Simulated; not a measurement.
**Cl₂ on a SiC(100) slab cut from the P6_3mc phase: a line through a two-coordinate scan**

How does the energy of Cl₂ on a SiC(100) slab cut from the P6_3mc phase (16 atoms of substrate and one adsorbate in a 2 × 1 cell) vary with distance Cl17-Cl18, at height of the Cl2 axis above the plane of C15 = 2.08 Å?

Program: an electronic-structure code. Level of theory: DFT PBE, scalar-relativistic, plane waves, PAW. These are calculated values, not measurements.

9 further runs of the same task are left out: 9 set aside as unsound or not needed. Runs told in other sessions of the task aren't counted.

## 1. The system as given

Symmetry: Pm, No. 6, monoclinic system. Conventional cell: a = 5.074 Å, b = 6.184 Å, c = 21.469 Å, α = 90.00°, β = 90.00°, γ = 90.00°. Si (site symmetry m) has 3 C at 1.89 to 1.91 Å in its first shell of neighbours. Around C (site symmetry m) lie 3 Si at 1.89 to 1.91 Å. Around Si (site symmetry 1) lie 4 C at 1.89 to 1.99 Å. C (site symmetry 1) is surrounded by 4 Si at 1.89 to 1.98 Å. Si (site symmetry 1) is surrounded by 4 C at 1.82 to 1.98 Å. Around C (site symmetry 1) lie 4 Si at 1.83 to 1.99 Å. Only part of the 14 independent sites is listed.

Coordinates:

```
CELL_PARAMETERS angstrom
6.18403 0.00000 0.00000
0.00000 5.07382 0.00000
0.00000 0.00000 21.46869
ATOMIC_POSITIONS crystal
Si 0.00000 0.99544 0.18632
Si 0.50000 0.99544 0.18632
C 0.00000 0.61956 0.18632
C 0.50000 0.61956 0.18632
Si 0.25000 0.49544 0.22789
Si 0.75000 0.49544 0.22789
C 0.25000 0.11956 0.22789
C 0.75000 0.11956 0.22789
Si 0.25000 0.99367 0.31501
Si 0.75000 0.99367 0.31501
C 0.25000 0.62504 0.31534
C 0.75000 0.62504 0.31534
Si 0.00000 0.46505 0.34047
Si 0.50000 0.46505 0.34047
C 0.00000 0.12382 0.34789
C 0.50000 0.12382 0.34789
Cl 0.50000 0.93658 0.44477
Cl 0.50000 0.31106 0.44477
```

This is the geometry of the first run shown, built on a cell relaxed beforehand with the same method.

## 2. Plan of the line

Atoms count from 1 in the order of the input.

Cl2 lies flat over one site of a rigid substrate while its bond length and height are varied.

- distance Cl17-Cl18: 8 values from 1.900 to 3.191 Å
- height of the Cl2 axis above the plane of C15: 8 values from 0.80 to 3.60 Å

Nothing else is relaxed. Points are written as (first, second).

## 3. The run at (1.900 Å, 2.08 Å)

A dipole layer in the vacuum cancels the field that periodic copies would set up if the slab's two faces differ.

File input.yaml:

```yaml
crystal:
  lattice:
    - [6.1840294415, 0.0, 0.0]
    - [0.0, 5.0738209075, 0.0]
    - [0.0, 0.0, 21.4686852809]
  atoms:
    - { symbol: Si, position: [0.0, 0.9954360492, 0.1863178834] }
    - { symbol: Si, position: [0.5, 0.9954360492, 0.1863178834] }
    - { symbol: C, position: [0.0, 0.6195639508, 0.1863178834] }
    - { symbol: C, position: [0.5, 0.6195639508, 0.1863178834] }
    - { symbol: Si, position: [0.25, 0.4954360492, 0.2278941492] }
    - { symbol: Si, position: [0.75, 0.4954360492, 0.2278941492] }
    - { symbol: C, position: [0.25, 0.1195639508, 0.2278941492] }
    - { symbol: C, position: [0.75, 0.1195639508, 0.2278941492] }
    - { symbol: Si, position: [0.25, 0.9936728878, 0.3150105301] }
    - { symbol: Si, position: [0.75, 0.9936728878, 0.3150105301] }
    - { symbol: C, position: [0.25, 0.6250368238, 0.3153399377] }
    - { symbol: C, position: [0.75, 0.6250368238, 0.3153399377] }
    - { symbol: Si, position: [0.0, 0.4650509809, 0.3404703165] }
    - { symbol: Si, position: [0.5, 0.4650509809, 0.3404703165] }
    - { symbol: C, position: [0.0, 0.1238203066, 0.3478874082] }
    - { symbol: C, position: [0.5, 0.1238203066, 0.3478874082] }
    - { symbol: Cl, position: [0.5, -0.0634153127, 0.4447727076] }
    - { symbol: Cl, position: [0.5, 0.3110559259, 0.4447727076] }
basis:
  ecutwfc: 420
kpoints:
  mp_grid: { grid: [5, 5, 1] }
hamiltonian:
  xc: pbe
  pseudopotentials: { kind: paw, paw: { folder: soft_1 } }
scf:
  occupations: { method: gaussian, width: 0.05 }
output:
  forces: true
  eigenvalues: true
efield:
  axis: 3
  dipole_correction: true
  ramp_width: 0.04
```

On the command line:

```bash
$ dft run input.yaml --threads 1 --pin off --max-ram 3072MiB --backend cpu --events-out ev --progress --plain --runs-dir out
```

What it wrote (excerpt; [...] marks lines left out):

```text
Warning: RAYON_NUM_THREADS=1 ignored (pool sized by the plan → 1); use --threads N
[...]
Pseudopotentials: kind: paw
Pseudopotential: Si, paw, valence charge 4, recommended cutoff 420 eV (normal), <dir>
Pseudopotential: C, paw, valence charge 4, recommended cutoff 420 eV (normal), <dir>
Pseudopotential: Cl, paw, valence charge 7, recommended cutoff 420 eV (normal), <dir>
Functional definition: PBE
[...]
Crystal: 18 atoms, lattice volume = 673.616 Å³
Basis set: ecut = 420 eV, 13239 PW (Γ), exchange–correlation on 90×72×288 points (8 copies of the dense FFT grid, shifted against one another)
Bands: 57, of which v1, the nominal top of the filled ones, is band 39 counted from 1 (38 counted from 0)
Symmetry: 2 space group operations
Space group: Pm (ITA 6), of the structure as read, at distance tolerance 8.8e-5 Å
k-points: 9 of 25 (time reversal used)
[...]
SCF iter   1: F=—  HF=-9262.951120 eV  |F-HF|=—  |Δ(HF+E_count)|=         —  Δρ=8.11e-2  dr2=7.03e1  ethr=3.10e-3  p=-0.000 e·Å  D=-1.49e-7 V/Å  ΔV_dip=0.00 eV  dr2_dipole=9.09e-2  V_vac-E_F(+/−)=6.99/6.99 eV  ⟨swp⟩=8.6  Hψ=3268  notcnv=0  defer=49
[...]
SCF iter  19: F=-9243.398981 eV  HF=-9243.398981 eV  |F-HF|=3.75e-8  |Δ(HF+E_count)|=   1.61e-7  Δρ=1.95e-6  dr2=5.06e-8  ethr=1.28e-10  p=0.017 e·Å  D=4.58e-3 V/Å  ΔV_dip=-0.10 eV  dr2_dipole=4.08e-10  V_vac-E_F(+/−)=4.91/5.01 eV  ⟨swp⟩=28.7  Hψ=4696  notcnv=0
[...]
SCF converged after 19 iterations
Free energy (F): -9243.398981 eV
[...]
E sigma→0 (E₀):  -9243.390839 eV
Entropy (-TS):   -0.016283 eV (-0.905 meV/atom)
Fermi energy:    -0.518477 eV
Dipole field:    D = 0.004591 V/Å  (p = 0.017092 e·Å, saw-weighted, corrected)
Work function:   Φ+ = 4.9067 eV   Φ− = 5.0053 eV
Levels:          The Fermi level and band energies are counted from a zero that moves with the ramp; work functions are not
[...]
--- Forces (eV/Å), atoms counted from 1 ---
  atom   1  Si     0.00000000    -2.13969837     1.71961743
  atom   2  Si     0.00000000    -2.18534846     2.11285342
  atom   3  C      0.00000000     1.10866899     1.60933166
  atom   4  C      0.00000000     1.28542314     1.50235482
  atom   5  Si    -0.18231589     0.75693122    -2.63278622
  atom   6  Si     0.18231589     0.75693122    -2.63278622
  atom   7  C      0.25942259     0.32338201    -0.81753466
  atom   8  C     -0.25942259     0.32338201    -0.81753466
[...]
--- Band table (eV; the first three rows and the last of 9) ---
[...]
```

Run time: 30 s. Hardware: 1 thread of Intel Xeon Platinum 8488C (Sapphire Rapids), shared host; peak memory 0.81 GiB.

From the log: work function 4.91 eV (top face), 5.01 eV (bottom face); dipole along +c 0.017 e·Å per cell.

## 4. The run at (2.000 Å, 2.08 Å)

Changes to input.yaml since step 3:

```diff
@@ -22,4 +22,4 @@
     - { symbol: C, position: [0.5, 0.1238203066, 0.3478874082] }
-    - { symbol: Cl, position: [0.5, -0.0634153127, 0.4447727076] }
-    - { symbol: Cl, position: [0.5, 0.3110559259, 0.4447727076] }
+    - { symbol: Cl, position: [0.5, -0.073269819, 0.4447727076] }
+    - { symbol: Cl, position: [0.5, 0.3209104322, 0.4447727076] }
 basis:
```

On the command line:

```bash
$ dft run input.yaml --threads 1 --pin off --max-ram 3072MiB --backend cpu --events-out ev --progress --plain --runs-dir out
```

What it wrote (excerpt; [...] marks lines left out):

```text
Warning: RAYON_NUM_THREADS=1 ignored (pool sized by the plan → 1); use --threads N
[...]
[... 5 set-up lines as earlier in the session ...]
[...]
Crystal: 18 atoms, lattice volume = 673.616 Å³
Basis set: ecut = 420 eV, 13239 PW (Γ), exchange–correlation on 90×72×288 points (8 copies of the dense FFT grid, shifted against one another)
Bands: 57, of which v1, the nominal top of the filled ones, is band 39 counted from 1 (38 counted from 0)
[... 2 set-up lines as earlier in the session ...]
k-points: 9 of 25 (time reversal used)
[...]
SCF converged after 15 iterations
Free energy (F): -9244.084750 eV
[...]
E sigma→0 (E₀):  -9244.079570 eV
Entropy (-TS):   -0.010361 eV (-0.576 meV/atom)
Fermi energy:    -0.650670 eV
Dipole field:    D = -0.009218 V/Å  (p = -0.034314 e·Å, saw-weighted, corrected)
Work function:   Φ+ = 5.2085 eV   Φ− = 5.0106 eV
Levels:          The Fermi level and band energies are counted from a zero that moves with the ramp; work functions are not
[...]
--- Forces (eV/Å), atoms counted from 1 ---
  atom   1  Si     0.00000000    -2.17574832     1.69260532
  atom   2  Si     0.00000000    -2.22298566     2.08383333
  atom   3  C      0.00000000     1.11697587     1.58473743
  atom   4  C      0.00000000     1.31528584     1.49469023
  atom   5  Si    -0.22250130     0.79279708    -2.60343047
  atom   6  Si     0.22250130     0.79279708    -2.60343047
  atom   7  C      0.29990405     0.34904284    -0.73866086
  atom   8  C     -0.29990405     0.34904284    -0.73866086
[...]
--- Band table (eV; the first three rows and the last of 9) ---
[...]
```

Run time: 24 s. Hardware: 1 thread of Intel Xeon Platinum 8488C (Sapphire Rapids), shared host; peak memory 0.81 GiB.

This gives work function 5.21 eV (top face), 5.01 eV (bottom face); dipole along +c -0.034 e·Å per cell.

## 5. Point (2.270 Å, 2.08 Å)

Changes to input.yaml since step 4:

```diff
@@ -22,4 +22,4 @@
     - { symbol: C, position: [0.5, 0.1238203066, 0.3478874082] }
-    - { symbol: Cl, position: [0.5, -0.073269819, 0.4447727076] }
-    - { symbol: Cl, position: [0.5, 0.3209104322, 0.4447727076] }
+    - { symbol: Cl, position: [0.5, -0.099876986, 0.4447727076] }
+    - { symbol: Cl, position: [0.5, 0.3475175992, 0.4447727076] }
 basis:
```

On the command line:

```bash
$ dft run input.yaml --threads 1 --pin off --max-ram 3072MiB --backend cpu --events-out ev --progress --plain --runs-dir out
```

What it wrote (excerpt; [...] marks lines left out):

```text
[...]
SCF converged after 16 iterations
Free energy (F): -9245.258819 eV
[...]
E sigma→0 (E₀):  -9245.253653 eV
Entropy (-TS):   -0.010331 eV (-0.574 meV/atom)
Fermi energy:    -0.743199 eV
Dipole field:    D = -0.017088 V/Å  (p = -0.063613 e·Å, saw-weighted, corrected)
Work function:   Φ+ = 5.3924 eV   Φ− = 5.0255 eV
Levels:          The Fermi level and band energies are counted from a zero that moves with the ramp; work functions are not
[...]
--- Forces (eV/Å), atoms counted from 1 ---
  atom   1  Si     0.00000000    -2.16943342     1.69264395
  atom   2  Si     0.00000000    -2.26608614     2.10930922
  atom   3  C      0.00000000     1.11241996     1.56661776
  atom   4  C      0.00000000     1.33958341     1.47691340
  atom   5  Si    -0.24367588     0.81986328    -2.57419053
  atom   6  Si     0.24367588     0.81986328    -2.57419053
  atom   7  C      0.29285989     0.34816411    -0.70390860
  atom   8  C     -0.29285989     0.34816411    -0.70390860
[...]
--- Band table (eV; the first three rows and the last of 9) ---
[...]
```

Run time: 28 s. Hardware: 1 thread of Intel Xeon Platinum 8488C (Sapphire Rapids), shared host; peak memory 0.78 GiB.

From the log: work function 5.39 eV (top face), 5.03 eV (bottom face); dipole along +c -0.064 e·Å per cell.

## 6. The run at (2.467 Å, 2.08 Å)

Changes to input.yaml since step 5:

```diff
@@ -22,4 +22,4 @@
     - { symbol: C, position: [0.5, 0.1238203066, 0.3478874082] }
-    - { symbol: Cl, position: [0.5, -0.099876986, 0.4447727076] }
-    - { symbol: Cl, position: [0.5, 0.3475175992, 0.4447727076] }
+    - { symbol: Cl, position: [0.5, -0.1192903633, 0.4447727076] }
+    - { symbol: Cl, position: [0.5, 0.3669309765, 0.4447727076] }
 basis:
```

On the command line:

```bash
$ dft run input.yaml --threads 1 --pin off --max-ram 3072MiB --backend cpu --events-out ev --progress --plain --runs-dir out
```

What it wrote (excerpt; [...] marks lines left out):

```text
Warning: RAYON_NUM_THREADS=1 ignored (pool sized by the plan → 1); use --threads N
[...]
[... 5 set-up lines as earlier in the session ...]
[...]
Crystal: 18 atoms, lattice volume = 673.616 Å³
Basis set: ecut = 420 eV, 13239 PW (Γ), exchange–correlation on 90×72×288 points (8 copies of the dense FFT grid, shifted against one another)
Bands: 57, of which v1, the nominal top of the filled ones, is band 39 counted from 1 (38 counted from 0)
[... 2 set-up lines as earlier in the session ...]
k-points: 9 of 25 (time reversal used)
[...]
SCF converged after 14 iterations
Free energy (F): -9245.749129 eV
[...]
E sigma→0 (E₀):  -9245.743713 eV
Entropy (-TS):   -0.010831 eV (-0.602 meV/atom)
Fermi energy:    -0.902228 eV
Dipole field:    D = -0.028425 V/Å  (p = -0.105816 e·Å, saw-weighted, corrected)
Work function:   Φ+ = 5.6779 eV   Φ− = 5.0677 eV
Levels:          The Fermi level and band energies are counted from a zero that moves with the ramp; work functions are not
[...]
--- Forces (eV/Å), atoms counted from 1 ---
  atom   1  Si     0.00000000    -2.13773624     1.72019032
  atom   2  Si     0.00000000    -2.27952651     2.07624297
  atom   3  C      0.00000000     1.11083243     1.50759615
  atom   4  C      0.00000000     1.34978190     1.46748671
  atom   5  Si    -0.22631332     0.83508238    -2.52015096
  atom   6  Si     0.22631332     0.83508238    -2.52015096
  atom   7  C      0.28329366     0.34973725    -0.71668336
  atom   8  C     -0.28329366     0.34973725    -0.71668336
[...]
--- Band table (eV; the first three rows and the last of 9) ---
[...]
```

Wall time 23 s (1 thread of Intel Xeon Platinum 8488C (Sapphire Rapids), shared host); peak memory 0.8 GiB.

This gives work function 5.68 eV (top face), 5.07 eV (bottom face); dipole along +c -0.106 e·Å per cell.

## 7. Grid point (2.689 Å, 2.08 Å)

Changes to input.yaml since step 6:

```diff
@@ -22,4 +22,4 @@
     - { symbol: C, position: [0.5, 0.1238203066, 0.3478874082] }
-    - { symbol: Cl, position: [0.5, -0.1192903633, 0.4447727076] }
-    - { symbol: Cl, position: [0.5, 0.3669309765, 0.4447727076] }
+    - { symbol: Cl, position: [0.5, -0.1411673673, 0.4447727076] }
+    - { symbol: Cl, position: [0.5, 0.3888079805, 0.4447727076] }
 basis:
```

On the command line:

```bash
$ dft run input.yaml --threads 1 --pin off --max-ram 3072MiB --backend cpu --events-out ev --progress --plain --runs-dir out
```

What it wrote (excerpt; [...] marks lines left out):

```text
[...]
SCF converged after 13 iterations
Free energy (F): -9245.976614 eV
[...]
E sigma→0 (E₀):  -9245.974703 eV
Entropy (-TS):   -0.003821 eV (-0.212 meV/atom)
Fermi energy:    -0.895366 eV
Dipole field:    D = -0.027893 V/Å  (p = -0.103836 e·Å, saw-weighted, corrected)
Work function:   Φ+ = 5.6463 eV   Φ− = 5.0475 eV
Levels:          The Fermi level and band energies are counted from a zero that moves with the ramp; work functions are not
[...]
--- Forces (eV/Å), atoms counted from 1 ---
  atom   1  Si     0.00000000    -2.13230756     1.85484552
  atom   2  Si     0.00000000    -2.27470763     2.07231241
  atom   3  C      0.00000000     1.11350720     1.41427732
  atom   4  C      0.00000000     1.33729023     1.44410637
  atom   5  Si    -0.18244612     0.84707302    -2.48213769
  atom   6  Si     0.18244612     0.84707302    -2.48213769
  atom   7  C      0.23423371     0.33262954    -0.78268473
  atom   8  C     -0.23423371     0.33262954    -0.78268473
[...]
--- Band table (eV; the first three rows and the last of 9) ---
[...]
```

It took 26 s on 1 thread of Intel Xeon Platinum 8488C (Sapphire Rapids), shared host; peak memory 0.8 GiB.

This gives work function 5.65 eV (top face), 5.05 eV (bottom face); dipole along +c -0.104 e·Å per cell.

## 8. The run at (2.931 Å, 2.08 Å)

Changes to input.yaml since step 7:

```diff
@@ -22,4 +22,4 @@
     - { symbol: C, position: [0.5, 0.1238203066, 0.3478874082] }
-    - { symbol: Cl, position: [0.5, -0.1411673673, 0.4447727076] }
-    - { symbol: Cl, position: [0.5, 0.3888079805, 0.4447727076] }
+    - { symbol: Cl, position: [0.5, -0.1650152725, 0.4447727076] }
+    - { symbol: Cl, position: [0.5, 0.4126558857, 0.4447727076] }
 basis:
```

On the command line:

```bash
$ dft run input.yaml --threads 1 --pin off --max-ram 3072MiB --backend cpu --events-out ev --progress --plain --runs-dir out
```

What it wrote (excerpt; [...] marks lines left out):

```text
Warning: RAYON_NUM_THREADS=1 ignored (pool sized by the plan → 1); use --threads N
[...]
[... 5 set-up lines as earlier in the session ...]
[...]
Crystal: 18 atoms, lattice volume = 673.616 Å³
Basis set: ecut = 420 eV, 13239 PW (Γ), exchange–correlation on 90×72×288 points (8 copies of the dense FFT grid, shifted against one another)
Bands: 57, of which v1, the nominal top of the filled ones, is band 39 counted from 1 (38 counted from 0)
[... 2 set-up lines as earlier in the session ...]
k-points: 9 of 25 (time reversal used)
[...]
SCF converged after 12 iterations
Free energy (F): -9245.800181 eV
[...]
E sigma→0 (E₀):  -9245.798159 eV
Entropy (-TS):   -0.004044 eV (-0.225 meV/atom)
Fermi energy:    -0.742501 eV
Dipole field:    D = -0.010178 V/Å  (p = -0.037889 e·Å, saw-weighted, corrected)
Work function:   Φ+ = 5.2521 eV   Φ− = 5.0336 eV
Levels:          The Fermi level and band energies are counted from a zero that moves with the ramp; work functions are not
[...]
--- Forces (eV/Å), atoms counted from 1 ---
  atom   1  Si     0.00000000    -2.11499838     2.02359920
  atom   2  Si     0.00000000    -2.25553884     2.10765372
  atom   3  C      0.00000000     1.10461100     1.32490360
  atom   4  C      0.00000000     1.30541971     1.40881838
  atom   5  Si    -0.12002035     0.83159385    -2.47595830
  atom   6  Si     0.12002035     0.83159385    -2.47595830
  atom   7  C      0.14079783     0.29859028    -0.87632082
  atom   8  C     -0.14079783     0.29859028    -0.87632082
[...]
--- Band table (eV; the first three rows and the last of 9) ---
[...]
```

It took 23 s on 1 thread of Intel Xeon Platinum 8488C (Sapphire Rapids), shared host; peak memory 0.81 GiB.

This gives work function 5.25 eV (top face), 5.03 eV (bottom face); gap on the mesh 0.04 eV, too small against the smearing to count; dipole along +c -0.038 e·Å per cell.

## 9. Grid point (3.191 Å, 2.08 Å)

Changes to input.yaml since step 8:

```diff
@@ -22,4 +22,4 @@
     - { symbol: C, position: [0.5, 0.1238203066, 0.3478874082] }
-    - { symbol: Cl, position: [0.5, -0.1650152725, 0.4447727076] }
-    - { symbol: Cl, position: [0.5, 0.4126558857, 0.4447727076] }
+    - { symbol: Cl, position: [0.5, -0.1906369888, 0.4447727076] }
+    - { symbol: Cl, position: [0.5, 0.438277602, 0.4447727076] }
 basis:
```

On the command line:

```bash
$ dft run input.yaml --threads 1 --pin off --max-ram 3072MiB --backend cpu --events-out ev --progress --plain --runs-dir out
```

What it wrote (excerpt; [...] marks lines left out):

```text
[...]
SCF converged after 11 iterations
Free energy (F): -9244.927552 eV
[...]
E sigma→0 (E₀):  -9244.927552 eV
Entropy (-TS):   -0.000000 eV (-0.000 meV/atom)
Fermi energy:    -0.310374 eV
Dipole field:    D = 0.030311 V/Å  (p = 0.112838 e·Å, saw-weighted, corrected)
Work function:   Φ+ = 4.2959 eV   Φ− = 4.9466 eV
Levels:          The Fermi level and band energies are counted from a zero that moves with the ramp; work functions are not
[...]
--- Forces (eV/Å), atoms counted from 1 ---
  atom   1  Si     0.00000000    -2.13879971     2.13200607
  atom   2  Si     0.00000000    -2.23220243     2.20015964
  atom   3  C      0.00000000     1.12335794     1.35008550
  atom   4  C      0.00000000     1.27536090     1.40925218
  atom   5  Si    -0.09123941     0.79254813    -2.55704486
  atom   6  Si     0.09123941     0.79254813    -2.55704486
  atom   7  C      0.05798246     0.27077238    -0.97390906
  atom   8  C     -0.05798246     0.27077238    -0.97390906
[...]
--- Band table (eV; the first three rows and the last of 9) ---
[...]
```

Wall time 25 s (1 thread of Intel Xeon Platinum 8488C (Sapphire Rapids), shared host); peak memory 0.83 GiB.

This gives gap on the mesh 0.36 eV (a mesh can miss band crossings, so it may be none); dipole along +c 0.113 e·Å per cell.

(Part 1 of 2 ends here.)
